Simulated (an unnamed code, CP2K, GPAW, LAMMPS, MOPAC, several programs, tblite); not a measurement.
# What cheap methods get right for Si, part 3 of 4

Aim: run Si through methods of unlike cost and see what each gets, and at what price.

Several programs; a static lattice, no spin polarisation.

## Step 7: PM7 (semi-empirical, MOPAC 23.2.5)

File run.mop:

```
PM7 1SCF GRADIENTS AUX(PRECISION=6) THREADS=1
crystal as a cluster of 3x3x2 conventional cells

Si -0.000000 1 2.212474 1 0.399886 1
Si 1.916058 1 1.106237 1 3.570506 1
Si -0.000000 1 2.212474 1 2.770733 1
Si 1.916058 1 1.106237 1 5.941352 1
Si -0.000000 1 2.212474 1 6.741125 1
Si 1.916058 1 1.106237 1 9.911744 1
Si -0.000000 1 2.212474 1 9.111972 1
Si 1.916058 1 1.106237 1 12.282591 1
Si -1.916058 1 5.531184 1 0.399886 1
Si 0.000000 1 4.424947 1 3.570506 1
Si -1.916058 1 5.531184 1 2.770733 1
Si 0.000000 1 4.424947 1 5.941352 1
Si -1.916058 1 5.531184 1 6.741125 1
Si 0.000000 1 4.424947 1 9.911744 1
Si -1.916058 1 5.531184 1 9.111972 1
Si 0.000000 1 4.424947 1 12.282591 1
Si -3.832117 1 8.849895 1 0.399886 1
Si -1.916058 1 7.743658 1 3.570506 1
Si -3.832117 1 8.849895 1 2.770733 1
Si -1.916058 1 7.743658 1 5.941352 1
Si -3.832117 1 8.849895 1 6.741125 1
Si -1.916058 1 7.743658 1 9.911744 1
Si -3.832117 1 8.849895 1 9.111972 1
Si -1.916058 1 7.743658 1 12.282591 1
Si 3.832117 1 2.212474 1 0.399886 1
Si 5.748175 1 1.106237 1 3.570506 1
Si 3.832117 1 2.212474 1 2.770733 1
Si 5.748175 1 1.106237 1 5.941352 1
Si 3.832117 1 2.212474 1 6.741125 1
Si 5.748175 1 1.106237 1 9.911744 1
Si 3.832117 1 2.212474 1 9.111972 1
Si 5.748175 1 1.106237 1 12.282591 1
Si 1.916058 1 5.531184 1 0.399886 1
Si 3.832117 1 4.424947 1 3.570506 1
Si 1.916058 1 5.531184 1 2.770733 1
Si 3.832117 1 4.424947 1 5.941352 1
Si 1.916058 1 5.531184 1 6.741125 1
Si 3.832117 1 4.424947 1 9.911744 1
Si 1.916058 1 5.531184 1 9.111972 1
Si 3.832117 1 4.424947 1 12.282591 1
Si 0.000000 1 8.849895 1 0.399886 1
Si 1.916058 1 7.743658 1 3.570506 1
Si 0.000000 1 8.849895 1 2.770733 1
Si 1.916058 1 7.743658 1 5.941352 1
Si 0.000000 1 8.849895 1 6.741125 1
Si 1.916058 1 7.743658 1 9.911744 1
Si 0.000000 1 8.849895 1 9.111972 1
Si 1.916058 1 7.743658 1 12.282591 1
Si 7.664234 1 2.212474 1 0.399886 1
Si 9.580292 1 1.106237 1 3.570506 1
Si 7.664234 1 2.212474 1 2.770733 1
Si 9.580292 1 1.106237 1 5.941352 1
Si 7.664234 1 2.212474 1 6.741125 1
Si 9.580292 1 1.106237 1 9.911744 1
Si 7.664234 1 2.212474 1 9.111972 1
Si 9.580292 1 1.106237 1 12.282591 1
Si 5.748175 1 5.531184 1 0.399886 1
Si 7.664234 1 4.424947 1 3.570506 1
Si 5.748175 1 5.531184 1 2.770733 1
Si 7.664234 1 4.424947 1 5.941352 1
Si 5.748175 1 5.531184 1 6.741125 1
Si 7.664234 1 4.424947 1 9.911744 1
Si 5.748175 1 5.531184 1 9.111972 1
Si 7.664234 1 4.424947 1 12.282591 1
Si 3.832117 1 8.849895 1 0.399886 1
Si 5.748175 1 7.743658 1 3.570506 1
Si 3.832117 1 8.849895 1 2.770733 1
Si 5.748175 1 7.743658 1 5.941352 1
Si 3.832117 1 8.849895 1 6.741125 1
Si 5.748175 1 7.743658 1 9.911744 1
Si 3.832117 1 8.849895 1 9.111972 1
Si 5.748175 1 7.743658 1 12.282591 1
Tv 11.496350 1 0.000000 1 0.000000 1
Tv -5.748175 1 9.956131 1 0.000000 1
Tv 0.000000 1 0.000000 1 12.682477 1
```

Command:

```console
mopac run.mop
```

The program printed:

```text
be used
 *  1SCF       - DO 1 SCF AND THEN STOP
 *  THREADS=1  - MULTI-THREADING NOT USED
 *  T=         - A TIME OF 172800.0 SECONDS REQUESTED
 *  DUMP=N     - RESTART FILE WRITTEN EVERY 7200.0 SECONDS REQUESTED
 *  AUX        - OUTPUT AUXILIARY INFORMATION
 *  GRADIENTS  - ALL GRADIENTS TO BE PRINTED
 *******************************************************************************
PM7 1SCF GRADIENTS AUX(PRECISION=6) THREADS=1
 crystal as a cluster of 3x3x2 conventional cells

   ATOM   CHEMICAL          X               Y               Z
  NUMBER   SYMBOL      (ANGSTROMS)     (ANGSTROMS)     (ANGSTROMS)

     1      Si         -0.00000000  *   2.21247400  *   0.39988600  *
     2      Si          1.91605800  *   1.10623700  *   3.57050600  *
     3      Si         -0.00000000  *   2.21247400  *   2.77073300  *
[... 71 lines of this table left out ...]
    75      Tv          0.00000000  *   0.00000000  *  12.68247700  *

                   THE SYSTEM IS A SOLID

                UNIT CELL TRANSLATION VECTORS

              X                Y              Z
    T1 =    11.4963500      0.0000000      0.0000000
    T2 =    -5.7481750      9.9561310      0.0000000
    T3 =     0.0000000      0.0000000     12.6824770

          CARTESIAN COORDINATES

    NO.       ATOM           X           Y           Z

     1        Si         -0.0000      2.2125      0.3999
     2        Si          1.9161      1.1062      3.5705
     3        Si         -0.0000      2.2125      2.7707
[... 68 lines of this table left out ...]
    72        Si          5.7482      7.7437     12.2826

 General Reference for PM7:
 "Optimization of Parameters for Semiempirical Methods VI: More Modifications to the
 NDDO Approximations and Re-optimization of Parameters", J. J. P. Stewart, J. Mol. Mod., 1:32, 19 (2013)

           Empirical Formula: Si72  =    72 atoms

      RHF CALCULATION, NO. OF DOUBLY OCCUPIED LEVELS = 144

                   THE SYSTEM IS A SOLID

                UNIT CELL TRANSLATION VECTORS

              X                Y              Z
    T1 =    11.4963500      0.0000000      0.0000000
    T2 =    -5.7481750      9.9561310      0.0000000
    T3 =     0.0000000      0.0000000     12.6824770

 -------------------------------------------------------------------------------
 PM7 1SCF GRADIENTS AUX(PRECISION=6) THREADS=1
 crystal as a cluster of 3x3x2 conventional cells

     1SCF WAS SPECIFIED, SO BFGS WAS NOT USED
     SCF FIELD WAS ACHIEVED

                              PM7 CALCULATION
                                                       MOPAC v23.2.5 Linux

          FINAL HEAT OF FORMATION =       -448.58719 KCAL/MOL =   -1876.88879 KJ/MOL
          H.o.F. per unit cell    =         -6.23038 KCAL, for 72 unit cells, unit cell = Si1

          GRADIENT NORM           =        479.03477          =       56.45479 PER ATOM
          IONIZATION POTENTIAL    =          8.934632 EV
          HOMO LUMO ENERGIES (EV) =         -8.935 -2.434
          NO. OF FILLED LEVELS    =        144
          MOLECULAR WEIGHT        =       2022.1560         POINT GROUP:  C2h

          VOLUME OF UNIT CELL     =       1451.626 CUBIC ANGSTROMS

          DENSITY                 =          2.313 GRAMS/CC
                              A   =         11.496 ANGSTROMS
                              B   =         11.496 ANGSTROMS
                              C   =         12.682 ANGSTROMS
                            ALPHA =         90.000 DEGREES
                            BETA  =         90.000 DEGREES
                            GAMMA =        120.000 DEGREES

[... 24 lines left out ...]
       FINAL  POINT  AND  DERIVATIVES
[... 173 lines left out ...]
    172         58 Si    CARTESIAN X     7.664234     -0.011951  KCAL/ANGSTROM
    173         58 Si    CARTESIAN Y     4.424947     -0.024858  KCAL/ANGSTROM
    174         58 Si    CARTESIAN Z     3.570506     -2.552701  KCAL/ANGSTROM
    175         59 Si    CARTESIAN X     5.748175      0.001545  KCAL/ANGSTROM
    176         59 Si    CARTESIAN Y     5.531184      0.014623  KCAL/ANGSTROM
    177         59 Si    CARTESIAN Z     2.770733      2.557306  KCAL/ANGSTROM
    178         60 Si    CARTESIAN X     7.664234     -0.017856  KCAL/ANGSTROM
    179         60 Si    CARTESIAN Y     4.424947     -0.016896  KCAL/ANGSTROM
    180         60 Si    CARTESIAN Z     5.941352      2.552027  KCAL/ANGSTROM
    181         61 Si    CARTESIAN X     5.748175      0.002361  KCAL/ANGSTROM
    182         61 Si    CARTESIAN Y     5.531184      0.002923  KCAL/ANGSTROM
    183         61 Si    CARTESIAN Z     6.741125     -2.556969  KCAL/ANGSTROM
    184         62 Si    CARTESIAN X     7.664234     -0.010874  KCAL/ANGSTROM
    185         62 Si    CARTESIAN Y     4.424947     -0.025037  KCAL/ANGSTROM
    186         62 Si    CARTESIAN Z     9.911744     -2.553085  KCAL/ANGSTROM
    187         63 Si    CARTESIAN X     5.748175      0.002622  KCAL/ANGSTROM
    188         63 Si    CARTESIAN Y     5.531184      0.014444  KCAL/ANGSTROM
    189         63 Si    CARTESIAN Z     9.111972      2.558166  KCAL/ANGSTROM
    190         64 Si    CARTESIAN X     7.664234     -0.004459  KCAL/ANGSTROM
    191         64 Si    CARTESIAN Y     4.424947     -0.009619  KCAL/ANGSTROM
    192         64 Si    CARTESIAN Z    12.282591      2.554387  KCAL/ANGSTROM
    193         65 Si    CARTESIAN X     3.832117     -0.013759  KCAL/ANGSTROM
    194         65 Si    CARTESIAN Y     8.849895      0.001131  KCAL/ANGSTROM
    195         65 Si    CARTESIAN Z     0.399886     -2.547804  KCAL/ANGSTROM
    196         66 Si    CARTESIAN X     5.748175     -0.011526  KCAL/ANGSTROM
    197         66 Si    CARTESIAN Y     7.743658     -0.023266  KCAL/ANGSTROM
    198         66 Si    CARTESIAN Z     3.570506     -2.551097  KCAL/ANGSTROM
    199         67 Si
[...]
7050600  *
     3      Si         -0.00000000  *   2.21247400  *   2.77073300  *
     4      Si          1.91605800  *   1.10623700  *   5.94135200  *
     5      Si         -0.00000000  *   2.21247400  *   6.74112500  *
[... 69 lines of this table left out ...]
    75      Tv          0.00000000  *   0.00000000  *  12.68247700  *

                             CARTESIAN COORDINATES

   1   Si       -0.000000000     2.212474000     0.399886000
   2   Si        1.916058000     1.106237000     3.570506000
   3   Si       -0.000000000     2.212474000     2.770733000
[... 68 lines of this table left out ...]
  72   Si        5.748175000     7.743658000    12.282591000

           Empirical Formula: Si72  =    72 atoms

                  EIGENVALUES
 -34.38193 -27.69847 -27.69847 -25.07570 -25.07533 -25.07517 -25.07495 -25.07472
 -25.07450 -21.36599 -21.05617 -21.05613 -21.05575 -21.05565 -21.05560 -21.05553
 -21.05534 -21.05532 -21.05512 -21.05506 -21.05492 -21.05491 -17.05674 -17.05630
[... 77 lines of this table left out ...]
  24.79157  24.79161  24.79161  24.79162  24.79163  24.79165  24.84353  24.84355

              NET ATOMIC CHARGES AND DIPOLE CONTRIBUTIONS

  ATOM NO.   TYPE          CHARGE      No. of ELECS.   s-Pop       p-Pop       d-Pop
    1         Si          -0.000001        4.0000     0.85772     3.02368     0.11860
    2         Si           0.000002        4.0000     0.85773     3.02366     0.11860
    3         Si          -0.000001        4.0000     0.85772     3.02368     0.11860
[... 68 lines of this table left out ...]
   72         Si          -0.000004        4.0000     0.85774     3.02366     0.11860

          ATOMIC ORBITAL ELECTRON POPULATIONS

     Atom    s        px        py        pz      x^2-y^2     xz        z^2       yz        xy
    1 Si   0.85772   1.00915   1.00918   1.00536   0.02435   0.01977   0.03035   0.01978   0.02435
    2 Si   0.85773   1.00915   1.00915   1.00536   0.02435   0.01977   0.03035   0.01977   0.02435
    3 Si   0.85772   1.00915   1.00918   1.00536   0.02435   0.01977   0.03035   0.01978   0.02435
[... 68 lines of this table left out ...]
   72 Si   0.85774   1.00913   1.00916   1.00537   0.02435   0.01977   0.03035   0.01977   0.02435

 **********************
 *                    *
 * JOB ENDED NORMALLY *
 *                    *
 **********************

 == MOPAC DONE ==
```

Hardware: 1 thread of Arm Neoverse V1, shared host.

Gap 6.50 eV. The 72 atoms of the cluster fold only a few k-points onto the zone centre, so gap and energy may not be converged in the cluster's size.

Further single points at scaled volumes (the reference cell, shape and fractional coordinates held; logs not shown):

| volume (Å³/atom) | energy (meV/atom, from the lowest) |
| --- | --- |
| 17.74 | 0.0 |
| 18.95 | 3.1 |
| 20.16 | 85.0 |
| 21.37 | 225.7 |
| 22.58 | 410.1 |

A third-order Birch-Murnaghan fit gives V₀ = 18.29 Å³ an atom and B₀ = 184 GPa, with shape and fractional coordinates held.

(Continued in part 4 of 4.)
